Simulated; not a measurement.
# GaPO4: relaxation and properties, part 3 of 4

This session takes GaPO4 and sets out to relax cell and atoms and compute bands, density of states and charges.

DFT PBE, scalar-relativistic, plane waves, PAW. Earlier steps stand in the parts before.

**4. Relaxing cell and atoms**

File input.yaml:

```yaml
crystal:
  lattice:
    - [4.9882020537, 0.0, 0.0]
    - [-2.4941010268, 4.3199096977, 0.0]
    - [0.0, 0.0, 11.22912864]
  atoms:
    - { symbol: Ga, position: [0.4596245994, 0.0, 0.3333333333] }
    - { symbol: Ga, position: [0.0, 0.4596245994, 0.6666666667] }
    - { symbol: Ga, position: [0.5403754006, 0.5403754006, 0.0] }
    - { symbol: P, position: [0.4607950687, 0.0, 0.8333333333] }
    - { symbol: P, position: [0.0, 0.4607950687, 0.1666666667] }
    - { symbol: P, position: [0.5392049313, 0.5392049313, 0.5] }
    - { symbol: O, position: [0.4065849842, 0.3135247238, 0.3931530199] }
    - { symbol: O, position: [0.6864752762, 0.0930602605, 0.7264863532] }
    - { symbol: O, position: [0.9069397395, 0.5934150158, 0.0598196866] }
    - { symbol: O, position: [0.3135247238, 0.4065849842, 0.6068469801] }
    - { symbol: O, position: [0.0930602605, 0.6864752762, 0.2735136468] }
    - { symbol: O, position: [0.5934150158, 0.9069397395, 0.9401803134] }
    - { symbol: O, position: [0.411073352, 0.269444845, 0.8727878131] }
    - { symbol: O, position: [0.730555155, 0.141628507, 0.2061211464] }
    - { symbol: O, position: [0.858371493, 0.588926648, 0.5394544797] }
    - { symbol: O, position: [0.269444845, 0.411073352, 0.1272121869] }
    - { symbol: O, position: [0.141628507, 0.730555155, 0.7938788536] }
    - { symbol: O, position: [0.588926648, 0.858371493, 0.4605455203] }
basis:
  ecutwfc: 420
kpoints:
  mp_grid: { grid: [6, 6, 2] }
hamiltonian:
  xc: pbe
scf:
  occupations: { method: gaussian, width: 0.02 }
output:
  forces: true
  stress: true
  eigenvalues: true
relax:
  adjacent_minimum: "off"
  f_tol: 0.005
  max_steps: 80
  cell: { stress_tol: 0.05 }
```

The run is started by

```sh
> dft run input.yaml --threads 4 --pin off --max-ram 10240MiB --backend cpu --events-out ev --progress --plain --runs-dir out
```

Standard output:

```text
Warning: RAYON_NUM_THREADS=4 ignored (pool sized by the plan → 4); use --threads N
Engine: dft, aarch64-unknown-linux-gnu
Pseudopotentials: kind: paw
Pseudopotential: Ga, paw, valence charge 13, recommended cutoff 420 eV (normal), Ga.paw
Pseudopotential: P, paw, valence charge 5, recommended cutoff 420 eV (normal), P.paw
Pseudopotential: O, paw, valence charge 6, recommended cutoff 420 eV (normal), O.paw
Functional definition: PBE
  parameter kappa = 0.804
  parameter beta = 0.06672455060314922
  exchange = pbe_x(kappa = kappa, mu = beta*pi^2/3)
  correlation = pbe_c(beta = beta)
Crystal: 18 atoms, lattice volume = 241.972 Å³
Basis set: ecut = 420 eV, 4735 PW (Γ), exchange–correlation on 72×72×160 points (8 copies of the dense FFT grid, shifted against one another)
Bands: 81, of which v1, the nominal top of the filled ones, is band 63 counted from 1 (62 counted from 0)
Symmetry: 6 space group operations
Space group: P3121 (ITA 152), of the structure as read, at distance tolerance 6.2e-5 Å
k-points: 14 of 72 (time reversal used)
Non-local potential: Ga, projectors of the file, l = 0: 2, l = 1: 2, l = 2: 3, l = 3: 1
Non-local potential: P, projectors of the file, l = 0: 2, l = 1: 2, l = 2: 2
Non-local potential: O, projectors of the file, l = 0: 2, l = 1: 2, l = 2: 1
PAW form: soft (Blöchl's): semilocal exchange-correlation on the pseudo side does not see the compensation charge
PAW one-centre angular grid: Ga, 590 points (default); XC on 64 Gauss nodes
PAW one-centre angular grid: P, 110 points (default); XC on 64 Gauss nodes
PAW one-centre angular grid: O, 110 points (default); XC on 64 Gauss nodes
Initial density: superposition of atomic densities (neutral atoms: chi_scale 0, normalization atom), corrected by the library's trained network
Initial wavefunctions: pseudopotential atomic-orbital guess
Functional: x = pbe(κ = 0.804, μ = 0.2195149727645171), c = pbe(β = 0.06672455060314922)
SCF iter   1: F=—  HF=-20433.400867 eV  |F-HF|=—  |Δ(HF+E_count)|=         —  Δρ=1.42e-3  dr2=2.71e-3  ethr=1.77e-3  ⟨swp⟩=7.3  Hψ=5516  notcnv=0  defer=40
preconditioner: auto → Resta (q_TF=auto, 2.447 Å⁻¹)  ε∞=3.4  [insulator: Δε(μ)=4.445 eV  Ē_g=17.408 eV  σ=0.020 eV  W_gap=1.00  n_scr=50 (ndim 8)  ℏωp=26.8 eV  f_vac=0.169  D(μ)=0.00/eV (n_scr^D=0)  ε∞_Penn≈3.4]
SCF iter   2: F=—  HF=-20433.404276 eV  |F-HF|=—  |Δ(HF+E_count)|=   3.41e-3  Δρ=6.73e-4  dr2=3.42e-4  ethr=2.15e-6  ⟨swp⟩=3.0  Hψ=2548  notcnv=0  defer=173
SCF iter   3: F=—  HF=-20433.405413 eV  |F-HF|=—  |Δ(HF+E_count)|=   1.14e-3  Δρ=3.13e-4  dr2=8.58e-5  ethr=2.71e-7  ⟨swp⟩=2.0  Hψ=1564  notcnv=0  defer=173
SCF iter   4: F=—  HF=-20433.405582 eV  |F-HF|=—  |Δ(HF+E_count)|=   1.70e-4  Δρ=6.82e-5  dr2=7.20e-6  ethr=6.81e-8  ⟨swp⟩=2.0  Hψ=1847  notcnv=0  defer=173
SCF iter   5: F=—  HF=-20433.405583 eV  |F-HF|=—  |Δ(HF+E_count)|=   2.98e-7  Δρ=2.48e-5  dr2=1.31e-6  ethr=5.72e-9  ⟨swp⟩=2.0  Hψ=1698  notcnv=0  defer=173
SCF iter   6: F=—  HF=-20433.405584 eV  |F-HF|=—  |Δ(HF+E_count)|=   1.79e-6  Δρ=1.28e-5  dr2=2.97e-7  ethr=1.04e-9  ⟨swp⟩=2.4  Hψ=1854  notcnv=0  defer=173
SCF iter   7: F=-20433.405584 eV  HF=-20433.405584 eV  |F-HF|=8.29e-9  |Δ(HF+E_count)|=   2.71e-9  Δρ=2.79e-6  dr2=1.95e-8  ethr=7.94e-11  ⟨swp⟩=13.8  Hψ=5625  notcnv=0
SCF 1 converged in 7 iterations: F = -20433.405584 eV  dr2 = 1.95e-8
relax step   1: F+E_penalty+E_count = -20433.40558439 eV  Δ(F+E_penalty+E_count) = +0.000e0 eV  max|allowed force component| = 1.580e-2 eV/Å  Δτ_max = 0.0000 Å  P = +0.483 GPa  Ω = 241.972 Å³  (7 SCF iters, dr2 threshold 1.00e-7 eV, accepted)
[... from here on, the SCF cycles and remarks between the steps are left out ...]
relax step   2: F+E_penalty+E_count = -20433.40400868 eV  Δ(F+E_penalty+E_count) = +1.576e-3 eV  max|allowed force component| = 1.292e-2 eV/Å  Δτ_max = 0.0037 Å  P = +0.175 GPa  Ω = 242.864 Å³  energy of the carried Pulay correction = -3.447e-3 eV  (5 SCF iters, dr2 threshold 6.03e-7 eV, accepted)
relax step   3: F+E_penalty+E_count = -20433.40081743 eV  Δ(F+E_penalty+E_count) = +3.191e-3 eV  max|allowed force component| = 1.123e-2 eV/Å  Δτ_max = 0.0063 Å  P = -0.091 GPa  Ω = 243.947 Å³  energy of the carried Pulay correction = -7.613e-3 eV  (6 SCF iters, dr2 threshold 9.44e-8 eV, accepted)
relax step   4: F+E_penalty+E_count = -20433.40005130 eV  Δ(F+E_penalty+E_count) = +7.661e-4 eV  max|allowed force component| = 6.914e-3 eV/Å  Δτ_max = 0.0025 Å  P = -0.072 GPa  Ω = 244.191 Å³  energy of the carried Pulay correction = -8.549e-3 eV  (6 SCF iters, dr2 threshold 3.99e-8 eV, accepted)
relax step   5: F+E_penalty+E_count = -20433.39991237 eV  Δ(F+E_penalty+E_count) = +1.389e-4 eV  max|allowed force component| = 1.178e-2 eV/Å  Δτ_max = 0.0020 Å  P = -0.028 GPa  Ω = 244.236 Å³  energy of the carried Pulay correction = -8.725e-3 eV  (6 SCF iters, dr2 threshold 1.96e-8 eV, accepted)
relax step   6: F+E_penalty+E_count = -20433.39978007 eV  Δ(F+E_penalty+E_count) = +1.323e-4 eV  max|allowed force component| = 8.105e-3 eV/Å  Δτ_max = 0.0021 Å  P = +0.002 GPa  Ω = 244.279 Å³  energy of the carried Pulay correction = -8.889e-3 eV  (7 SCF iters, dr2 threshold 8.68e-9 eV, accepted)
relax step   7: F+E_penalty+E_count = -20433.39978122 eV  Δ(F+E_penalty+E_count) = -1.154e-6 eV  max|allowed force component| = 7.336e-4 eV/Å  Δτ_max = 0.0006 Å  P = +0.000 GPa  Ω = 244.282 Å³  energy of the carried Pulay correction = -8.899e-3 eV  (5 SCF iters, dr2 threshold 4.11e-9 eV, accepted)
relax step   8: F+E_penalty+E_count = -20433.40872895 eV  Δ(F+E_penalty+E_count) = -8.948e-3 eV  max|allowed force component| = 8.621e-4 eV/Å  Δτ_max = 0.0000 Å  P = +0.067 GPa  Ω = 244.282 Å³  stress off target by 7.40e-2 GPa  SCF on the basis re-selected at this cell (its energy is not comparable with the rows above)  (5 SCF iters)
relax step   9: F+E_penalty+E_count = -20433.40744140 eV  Δ(F+E_penalty+E_count) = +1.288e-3 eV  max|allowed force component| = 1.689e-3 eV/Å  Δτ_max = 0.0024 Å  P = +0.003 GPa  Ω = 244.635 Å³  energy of the carried Pulay correction = -1.371e-3 eV  (6 SCF iters, dr2 threshold 1.37e-8 eV, accepted)
relax step  10: F+E_penalty+E_count = -20433.40912762 eV  Δ(F+E_penalty+E_count) = -1.686e-3 eV  max|allowed force component| = 1.725e-3 eV/Å  Δτ_max = 0.0000 Å  P = +0.008 GPa  Ω = 244.635 Å³  stress off target by 8.67e-3 GPa  SCF on the basis re-selected at this cell (its energy is not comparable with the rows above)  (5 SCF iters)
basis re-selected at this cell: Δ(F+E_penalty+E_count) = -1.686e-3 eV, ΔP = +0.005 GPa vs the last step (what re-selecting the basis moved, of the pressure what is left beyond the Pulay correction that the steps carried, after the strain that the cell walked since its last selection, with what the two solves' SCF thresholds leave and, on support functions, any second-order correction that the steps lacked; it is no measure of the basis error at this ecutwfc). This SCF's stress stands 8.67e-3 GPa from its target on what of the cell is left free (relax.cell.stress_tol is 5.00e-2 GPa) and its largest allowed force component is 1.72e-3 eV/Å (relax.f_tol is 5.00e-3 eV/Å): within both
SCF converged after 5 iterations
Free energy (F): -20433.409128 eV
Harris-Foulkes:  -20433.409128 eV  (|F-HF|=4.37e-10)
Internal energy: -20433.409128 eV  (E = F + TS)
E sigma→0 (E₀):  -20433.409128 eV
Fermi energy:    4.936402 eV
--- Per-component energies (eV) ---
  E_band       = -690.079433
  E_kinetic    = 2701.329808
  E_local      = -12907.578082  (includes V_loc(G=0)·N_el)
  E_nonlocal   = 1968.439494
  E_hartree    = 5386.580133
  E_xc         = -1273.774940
  E_vxc        = -1482.721193  (∫ρ·V_xc dr)
  E_paw        = -9607.454972  (= ΣΔE_a)
  E_vpaw       = -1742.739809  (= ΣTr[D̂ρ^β])
  E_aug_tail   = 0.029567  (compensation charges beyond the density's cutoff)
  E_ewald      = -6700.980136
  E_smearing   = -0.000000  (= −TS)
  E_closure    = -0.000000  (closes the sum)
  Σ components = -20433.409128   (vs F -20433.409128, Δ=0.00e0)
--- Forces (eV/Å), atoms counted from 1 ---
  atom   1  Ga    -0.00036046     0.00000000    -0.00000000
  atom   2  Ga     0.00018023    -0.00031217     0.00000000
  atom   3  Ga     0.00018023     0.00031217     0.00000000
  atom   4  P      0.00172496    -0.00000000     0.00000000
  atom   5  P     -0.00086248     0.00149386    -0.00000000
  atom   6  P     -0.00086248    -0.00149386     0.00000000
  atom   7  O      0.00076708    -0.00068593     0.00027304
  atom   8  O      0.00021049     0.00100728     0.00027304
  atom   9  O     -0.00097758    -0.00032135     0.00027304
  atom  10  O     -0.00097758     0.00032135    -0.00027304
  atom  11  O      0.00076708     0.00068593    -0.00027304
  atom  12  O      0.00021049    -0.00100728    -0.00027304
  atom  13  O     -0.00046018     0.00130158     0.00103983
  atom  14  O     -0.00089712    -0.00104932     0.00103983
  atom  15  O      0.00135729    -0.00025227     0.00103983
  atom  16  O      0.00135729     0.00025227    -0.00103983
  atom  17  O     -0.00046018    -0.00130158    -0.00103983
  atom  18  O     -0.00089712     0.00104932    -0.00103983
  max |Σ_I F_I| component: 1.66e-16 eV/Å
--- Stress (GPa, compression-positive) ---
        0.007977       0.000000       0.000000
       -0.000000       0.007977       0.000000
        0.000000       0.000000       0.008674
  P = ⅓ Tr σ = 0.0082 GPa (0.082 kbar)
--- Band table (eV; the first three rows and the last of 14) ---
  k-point 0: bands = ["-17.4179", "-17.2463", "-17.2463", "-15.1204", "-15.1204", "-14.9243", "-14.8957", "-14.8957", "-14.8775", "-14.8540", "-14.8540", "-14.8169", "-10.0525", "-10.0525", "-9.8979", "-9.8895", "-9.8895", "-9.8761", "-9.8761", "-9.8751", "-9.8735", "-9.8691", "-9.8691", "-9.8328", "-9.8205", "-9.7824", "-9.7824", "-6.5103", "-5.4191", "-5.4191", "-3.4059", "-3.4059", "-2.6638", "-2.5661", "-2.5661", "-2.2981", "-2.2981", "-2.2889", "-1.9481", "-0.0486", "-0.0486", "0.1268", "0.1268", "0.2500", "0.3588", "0.4633", "0.7971", "0.7971", "1.0393", "1.0393", "1.3261", "1.4494", "1.5259", "1.5259", "1.7168", "1.8572", "1.8760", "1.8760", "2.3138", "2.3138", "2.5970", "2.6110", "2.6110", "7.1440", "8.7955", "8.7955", "11.1163", "11.1163", "11.5403", "11.8795", "11.8795", "12.0168", "12.0168", "12.7877", "13.0815", "13.4341", "13.5059", "13.5059", "13.7927", "13.7927", "13.9055"]
[... 3 lines left out ...]
--- Relaxed structure (8 steps of the walk, 8 accepted, 2 SCFs on fresh bases) ---
  F+E_penalty+E_count = -20433.40912762 eV   max|allowed force component| = 1.725e-3 eV/Å   (the final SCF, on the basis selected at the relaxed cell)
  cell:  # Å, volume = 244.6350 Å³
    - [5.00942083093287, -2.8990434305450474e-11, 3.801867855090997e-18]
    - [-2.504710415441328, 4.338285697849312, -2.139278010146941e-18]
    - [8.558527252415927e-18, -6.195491460733548e-19, 11.256746138704003]
  atoms:
    - { symbol: Ga, position: [0.4607654871222976, -2.8018983155032524e-20, 0.33333333333333326] }
    - { symbol: Ga, position: [2.6664187919930066e-17, 0.46076548712229776, 0.6666666666666665] }
    - { symbol: Ga, position: [0.5392345128777021, 0.5392345128777021, -1.58006888056605e-20] }
    - { symbol: P, position: [0.46218033339917697, -6.553431522905223e-20, 0.8333333333333333] }
    - { symbol: P, position: [-2.8028422539553625e-17, 0.4621803333991771, 0.16666666666666663] }
    - { symbol: P, position: [0.5378196666008228, 0.5378196666008228, 0.5] }
    - { symbol: O, position: [0.40726779870661, 0.31138860679216673, 0.39382927436200743] }
    - { symbol: O, position: [0.6886113932078332, 0.0958791919144434, 0.7271626076953406] }
    - { symbol: O, position: [0.9041208080855565, 0.5927322012933898, 0.060495941028674026] }
    - { symbol: O, position: [0.3113886067921666, 0.40726779870661006, 0.6061707256379925] }
    - { symbol: O, position: [0.09587919191444316, 0.6886113932078329, 0.2728373923046593] }
    - { symbol: O, position: [0.5927322012933897, 0.9041208080855566, 0.9395040589713258] }
    - { symbol: O, position: [0.4122379347682625, 0.26750588782683254, 0.873669607337259] }
    - { symbol: O, position: [0.7324941121731674, 0.14473204694142996, 0.20700294067059238] }
    - { symbol: O, position: [0.8552679530585698, 0.5877620652317375, 0.5403362740039257] }
    - { symbol: O, position: [0.2675058878268325, 0.4122379347682625, 0.126330392662741] }
    - { symbol: O, position: [0.1447320469414299, 0.7324941121731674, 0.7929970593294074] }
    - { symbol: O, position: [0.5877620652317375, 0.85526795305857, 0.45966372599607425] }
```

Run time: 67 s. Hardware: 4 threads of Arm Neoverse V2, shared host; peak memory 0.84 GiB.

The steps of the relaxation:

```csv
step,E - E(step 1) (eV/cell),largest force component (eV/Å),pressure (GPa),volume (Å³)
1,0.0000,0.0158,0.48,241.97
2,0.0016,0.0129,0.18,242.86
3,0.0048,0.0112,-0.09,243.95
4,0.0055,0.0069,-0.07,244.19
5,0.0057,0.0118,-0.03,244.24
6,0.0058,0.0081,0.00,244.28
7,0.0058,0.0007,0.00,244.28
8,-0.0031,0.0009,0.07,244.28
9,-0.0019,0.0017,0.00,244.63
10,-0.0035,0.0017,0.01,244.63
```

Step 1 is the start. Steps 8, 10 each repeat the geometry before them on a plane-wave basis chosen anew, so the energy can jump there without any move.

|  | before | after | change |
| --- | --- | --- | --- |
| a (Å) | 4.988 | 5.009 | +0.4 % |
| b (Å) | 4.988 | 5.009 | +0.4 % |
| c (Å) | 11.229 | 11.257 | +0.2 % |
| volume (Å³/atom) | 13.44 | 13.59 | +1.1 % |
| shortest distance (Å) | 1.548 | 1.549 | 0.0 % |
| space group (0.01 Å) | P3_121 | P3_121 | same |

Forces and stress were held to the start's 6 operations: a distortion of lower symmetry was not tested.

**5. Changing settings: xc revpbe, pseudopotentials.kind nc, ecutwfc left out**

File input.yaml:

```yaml
crystal:
  lattice:
    - [5.0094208309, 0.0, 0.0]
    - [-2.5047104154, 4.3382856978, 0.0]
    - [0.0, 0.0, 11.2567461387]
  atoms:
    - { symbol: Ga, position: [0.4607654871, 0.0, 0.3333333333] }
    - { symbol: Ga, position: [0.0, 0.4607654871, 0.6666666667] }
    - { symbol: Ga, position: [0.5392345129, 0.5392345129, 0.0] }
    - { symbol: P, position: [0.4621803334, 0.0, 0.8333333333] }
    - { symbol: P, position: [0.0, 0.4621803334, 0.1666666667] }
    - { symbol: P, position: [0.5378196666, 0.5378196666, 0.5] }
    - { symbol: O, position: [0.4072677987, 0.3113886068, 0.3938292744] }
    - { symbol: O, position: [0.6886113932, 0.0958791919, 0.7271626077] }
    - { symbol: O, position: [0.9041208081, 0.5927322013, 0.060495941] }
    - { symbol: O, position: [0.3113886068, 0.4072677987, 0.6061707256] }
    - { symbol: O, position: [0.0958791919, 0.6886113932, 0.2728373923] }
    - { symbol: O, position: [0.5927322013, 0.9041208081, 0.939504059] }
    - { symbol: O, position: [0.4122379348, 0.2675058878, 0.8736696073] }
    - { symbol: O, position: [0.7324941122, 0.1447320469, 0.2070029407] }
    - { symbol: O, position: [0.8552679531, 0.5877620652, 0.540336274] }
    - { symbol: O, position: [0.2675058878, 0.4122379348, 0.1263303927] }
    - { symbol: O, position: [0.1447320469, 0.7324941122, 0.7929970593] }
    - { symbol: O, position: [0.5877620652, 0.8552679531, 0.459663726] }
kpoints:
  mp_grid: { grid: [6, 6, 2] }
hamiltonian:
  xc: revpbe
  pseudopotentials: { kind: nc }
scf:
  occupations: { method: gaussian, width: 0.02 }
output:
  forces: true
  eigenvalues: true
  stress: true
```

The run is started by

```sh
> dft run input.yaml --threads 4 --pin off --max-ram 10240MiB --backend cpu --events-out ev --progress --plain --runs-dir out
```

Standard output, shortened:

```text
Warning: RAYON_NUM_THREADS=4 ignored (pool sized by the plan → 4); use --threads N
[...]
Pseudopotentials: kind: nc
Pseudopotential: Ga, nc, valence charge 13, recommended cutoff 1088.45545 eV (normal), Ga.nc.paw
Pseudopotential: P, nc, valence charge 5, recommended cutoff 598.650497 eV (normal), P.nc.paw
Pseudopotential: O, nc, valence charge 6, recommended cutoff 1240 eV (normal), O.nc.paw
Functional definition: revPBE
[...]
Crystal: 18 atoms, lattice volume = 244.635 Å³
[...]
  atom   5  P      0.00588987    -0.01020156     0.00000000
  atom   6  P      0.00588987     0.01020156    -0.00000000
  atom   7  O     -0.06421968     0.09198756     0.07301765
  atom   8  O     -0.04755373    -0.10160966     0.07301765
[...]
--- Stress (GPa, compression-positive) ---
        1.944350       0.000000       0.000000
        0.000000       1.944350      -0.000000
        0.000000      -0.000000       2.043686
  P = ⅓ Tr σ = 1.9775 GPa (19.775 kbar)
--- Band table (eV; the first three rows and the last of 14) ---
[...]
```

Run time: 30 s. Hardware: 4 threads of Arm Neoverse V2, shared host; peak memory 2.3 GiB.

```tsv
run	ending	energy change	pressure (GPa)	gap (eV)	force (eV/Å)	cycles	time
step 4	converged	-	0.0	4.42	0.00	-	67 s
variant	converged	not comparable	2.0	4.59	0.13	10	30 s
```

Total energies don't compare across a change of functional and potentials; the pressure goes from 0.0 to 2.0 GPa, the gap on the mesh goes from 4.42 to 4.59 eV and the largest force goes from 0.00 to 0.13 eV/Å. The cutoff changed too.

(Continued in part 4 of 4.)
